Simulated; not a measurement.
# The Be-Pd system: small convex hull from a Python script

The task is a small convex hull, for the Be-Pd system.

Computed with an electronic-structure code, driven from Python. Level of theory: DFT PBEsol, plane waves, PAW.

### Step 1. The system

Be5Pd F-43m: It takes space group F-43m (No. 216, cubic). The conventional cell has a = 5.976 Å, b = 5.976 Å, c = 5.976 Å, α = 90.00°, β = 90.00°, γ = 90.00°. Be (site symmetry -43m) is surrounded by 12 Be at 2.48 Å and 4 Pd at 2.59 Å. Be (site symmetry 3m) is surrounded by 6 Be at 2.11 to 2.12 Å. Pd (site symmetry -43m) has 16 Be at 2.48 to 2.59 Å as nearest neighbours.

BePd Pm-3m: Symmetry: Pm-3m, No. 221, cubic system. Conventional cell: a = 2.813 Å, b = 2.813 Å, c = 2.813 Å, α = 90.00°, β = 90.00°, γ = 90.00°. Be (site symmetry m-3m) has 8 Pd at 2.44 Å as nearest neighbours. Around Pd (site symmetry m-3m) lie 8 Be at 2.44 Å.

Be3Pd I4/mmm: The structure is tetragonal, space group I4/mmm (No. 139). Conventional cell: a = 3.321 Å, b = 3.321 Å, c = 7.203 Å, α = 90.00°, β = 90.00°, γ = 90.00°. Around Be (site symmetry -4m2) lie 8 Be at 2.35 to 2.45 Å and 4 Pd at 2.45 Å. Around Be (site symmetry 4/mmm) lie 4 Pd at 2.35 Å and 8 Be at 2.45 Å. Around Pd (site symmetry 4/mmm) lie 12 Be at 2.35 to 2.45 Å.

Be P6_3/mmc: The structure is hexagonal, space group P6_3/mmc (No. 194). Conventional cell: a = 2.285 Å, b = 2.285 Å, c = 3.584 Å, α = 90.00°, β = 90.00°, γ = 120.00°. Be (site symmetry -6m2) has 12 Be at 2.23 to 2.29 Å as nearest neighbours.

Pd Fm-3m: Symmetry: Fm-3m, No. 225, cubic system. The conventional cell has a = 3.893 Å, b = 3.893 Å, c = 3.893 Å, α = 90.00°, β = 90.00°, γ = 90.00°. Pd (site symmetry m-3m) has 12 Pd at 2.75 Å as nearest neighbours.

The script holds or builds the structure itself.

### Step 2. The code

run_hull.py reads:

```python
# -*- coding: utf-8 -*-
from collections import Counter

import dft as az
import numpy as np
import pandas as pd

PHASES = {
    'Be5Pd F-43m': (
        [[0.0, 2.987917, 2.987917], [2.987917, 0.0, 2.987917], [2.987917, 2.987917, 0.0]],
        [
            ('Be', [0.25, 0.25, 0.25]),
            ('Be', [0.624614, 0.624614, 0.624614]),
            ('Be', [0.126157, 0.624614, 0.624614]),
            ('Be', [0.624614, 0.126157, 0.624614]),
            ('Be', [0.624614, 0.624614, 0.126157]),
            ('Pd', [0.0, 0.0, 0.0]),
        ],
    ),
    'BePd Pm-3m': (
        [[2.813, 0.0, 0.0], [0.0, 2.813, 0.0], [0.0, 0.0, 2.813]],
        [
            ('Be', [0.0, 0.0, 0.0]),
            ('Pd', [0.5, 0.5, 0.5]),
        ],
    ),
    'Be3Pd I4/mmm': (
        [[-1.660308, 1.660308, 3.601723], [1.660308, -1.660308, 3.601723], [1.660308, 1.660308, -3.601723]],
        [
            ('Be', [0.75, 0.25, 0.5]),
            ('Be', [0.25, 0.75, 0.5]),
            ('Be', [0.5, 0.5, 0.0]),
            ('Pd', [0.0, 0.0, 0.0]),
        ],
    ),
    'Be': (
        [[2.2853, 0.0, 0.0], [-1.14265, 1.979128, 0.0], [0.0, 0.0, 3.5842]],
        [
            ('Be', [1 / 3, 2 / 3, 0.25]),
            ('Be', [2 / 3, 1 / 3, 0.75]),
        ],
    ),
    'Pd': (
        [[0.0, 1.9465, 1.9465], [1.9465, 0.0, 1.9465], [1.9465, 1.9465, 0.0]],
        [
            ('Pd', [0.0, 0.0, 0.0]),
        ],
    ),
}


def build(vectors, sites):
    crystal = az.Crystal(lattice=az.Lattice.of(vectors))
    for symbol, position in sites:
        crystal = crystal.atom(symbol, position)
    return crystal


def compute(name, crystal):
    calc = crystal.calculation()
    calc = calc.accuracy('low')
    calc = calc.functional('pbesol')
    calc = calc.basis(39 * az.Ry).scf(algorithm='density_mixing')
    calc = calc.kpoints(spacing=0.39)
    calc = calc.occupations('fermi_dirac', width=0.05)
    calc = calc.relax(force_tolerance=0.03, fix_cell=['shape'])
    return calc.run(threads=1, backend='cpu')


def counts(outcome):
    return Counter(site.symbol for site in outcome.lattice.sites)

def formation_energy(outcome, mu):
    n = counts(outcome)
    return (outcome.report['energy_sigma0_ev'] - sum(k * mu[element] for element, k in n.items())) / sum(n.values())


def main():
    phases = {name: build(*cell) for name, cell in PHASES.items()}

    done = {name: compute(name, crystal) for name, crystal in phases.items()}

    references = {'Be': 'Be', 'Pd': 'Pd'}
    mu = {element: done[name].report['energy_sigma0_ev'] / len(done[name].lattice.sites) for element, name in references.items()}
    points = sorted((counts(o)['Pd'] / len(o.lattice.sites), formation_energy(o, mu), name) for name, o in done.items())

    hull = []
    for x, e, _ in points:
        while len(hull) > 1 and (hull[-1][0] - hull[-2][0]) * (e - hull[-2][1]) - (hull[-1][1] - hull[-2][1]) * (x - hull[-2][0]) <= 0:
            hull.pop()
        hull.append((x, e))
    rows = [(name, x, e, e - np.interp(x, *zip(*hull))) for x, e, name in points]
    print(pd.DataFrame(rows, columns=['phase', 'x(Pd)', 'E_form (eV/atom)', 'above hull (eV/atom)']).round(4).to_string(index=False))
    print('on the hull of these phases:', ', '.join(row[0] for row in rows if row[3] < 1e-6))


if __name__ == '__main__':
    main()
```

### Step 3. The run

The run is started by

```
python run_hull.py
```

The program printed:

```text
DeckWarning: the atoms were moved onto the symmetric positions of the space group found under crystal.symmetry.tolerance 1.0e-5 (fractional; no operation is sought that the atoms, as they stand in a round, miss by more than twice it, and no atom is moved by as much as it), and the run uses the moved positions. Before [...]
       phase  x(Pd)  E_form (eV/atom)  above hull (eV/atom)
          Be 0.0000            0.0000                0.0000
 Be5Pd F-43m 0.1667           -0.3326                0.0000
Be3Pd I4/mmm 0.2500           -0.3435                0.0608
  BePd Pm-3m 0.5000           -0.6197                0.0000
          Pd 1.0000            0.0000                0.0000
on the hull of these phases: Be, Be5Pd F-43m, BePd Pm-3m, Pd
```

(Warnings from the package without file and line, shortened.)

It took 25 s on 1 thread of Arm Neoverse V1, shared host; peak memory 0.49 GiB.

### Step 4. The runs side by side

The 5 runs, in the order started:

| run | system | space group at the end | energy (eV/atom) | from the elements (meV/atom) | final volume (Å³/atom) | pressure (GPa) | SCF cycles in all | CPU time (s) |
| --- | --- | --- | --- | --- | --- | --- | --- | --- |
| 1 | Be5Pd (6 atoms) | F-43m | -1226.7327 | -332.6 | 8.77 | 0.01 | 25 | 6.9 |
| 2 | BePd (2 atoms) | Pm-3m | -3499.1089 | -619.7 | 10.96 | -0.01 | 26 | 2.7 |
| 3 | Be3Pd (4 atoms) | I4/mmm | -1794.7660 | -343.5 | 9.69 | 0.01 | 21 | 9.1 |
| 4 | Be (2 atoms) | P6_3/mmc | -90.3557 | 0.0 | 7.84 | 0.00 | 17 | 1.8 |
| 5 | Pd (1 atom) | Fm-3m | -6906.6226 | 0.0 | 14.62 | -0.03 | 20 | 2.3 |

Energies are extrapolated to zero smearing width, as in the script. Totals carry meaning only in balanced differences at one level of theory.

### Step 5. The relaxation of run 3, step by step

Relaxation path:

| step | energy from step 1 (eV/cell) | largest force component (eV/Å) | pressure (GPa) | volume (Å³) |
| --- | --- | --- | --- | --- |
| 1 | 0.0000 | 0.0000 | -3.64 | 39.71 |
| 2 | -0.0108 | 0.0000 | -0.17 | 38.82 |
| 3 | -0.0109 | 0.0000 | 0.01 | 38.78 |
| 4 | -0.0108 | 0.0000 | 0.01 | 38.78 |

Step 1 is the start. Step 4 repeats the geometry before it on a plane-wave basis chosen anew for that cell, so its energy need not be comparable with the rows above.

Lengths and angles in the start's conventional setting:

|  | before | after | change |
| --- | --- | --- | --- |
| a (Å) | 3.321 | 3.294 | -0.8 % |
| b (Å) | 3.321 | 3.294 | -0.8 % |
| c (Å) | 7.203 | 7.146 | -0.8 % |
| volume (Å³/atom) | 9.93 | 9.69 | -2.4 % |
| shortest distance (Å) | 2.348 | 2.329 | -0.8 % |
| space group (0.01 Å) | I4/mmm | I4/mmm | same |

The run keeps the 16 symmetry operations of the start, so it could not have lowered the symmetry.

### Step 6. The relaxation of run 4, step by step

Relaxation path:

```
step  E - E(step 1) (eV/cell)  largest force component (eV/Å)  pressure (GPa)  volume (Å³)
   1                   0.0000                          0.0000           -3.99        16.21
   2                  -0.0057                          0.0000           -1.73        15.90
   3                  -0.0069                          0.0000            0.07        15.66
   4                  -0.0069                          0.0000            0.00        15.67
   5                  -0.0069                          0.0000            0.00        15.67
```

Step 1 is the start. Step 5 repeats the geometry before it on a plane-wave basis chosen anew for that cell, so its energy need not be comparable with the rows above.

|  | before | after | change |
| --- | --- | --- | --- |
| a (Å) | 2.285 | 2.260 | -1.1 % |
| b (Å) | 2.285 | 2.260 | -1.1 % |
| c (Å) | 3.584 | 3.544 | -1.1 % |
| volume (Å³/atom) | 8.11 | 7.84 | -3.3 % |
| shortest distance (Å) | 2.225 | 2.200 | -1.1 % |
| space group (0.01 Å) | P6_3/mmc | P6_3/mmc | same |

Forces and stress were held to the start's 24 operations: a distortion of lower symmetry was not tested.

### Step 7. Outcome

| quantity | value |
| --- | --- |
| on the hull of these phases | Be, Be5Pd F-43m, BePd Pm-3m, Pd |
| runs compared | 5 |
| energy of Be5Pd (run 1) from the elements | -333 meV/atom |
| energy of BePd (run 2) from the elements | -620 meV/atom |
| energy of Be3Pd (run 3) from the elements | -344 meV/atom |

Among these few phases the hull runs through Be, Be5Pd F-43m, BePd Pm-3m, Pd; other phases, not tried, may lie lower. BePd lies 620 meV/atom below its elements, the most of the cells tried. The dearest, run 3 (Be3Pd (4 atoms)), took some 4.9 times as long as run 4 (Be (2 atoms)). In run 3, the volume shrank by 2.4 % over 2 moves, and the space group stayed I4/mmm. In run 4, the volume shrank by 3.3 % over 3 moves, and the space group stayed P6_3/mmc. Reading the output:
- For the metals among these cells the mesh is coarse, so their volumes and pressures are rough.
- Atoms and volume are relaxed with the cell's shape held, which in cells of lower than cubic symmetry can hide stresses and shift volumes.
- Differences under about 40 meV an atom lie within the error of mesh and functional, so such verdicts may flip; only the cells listed enter the hull. Whether this is the phase that is stable at ambient conditions was not tested.
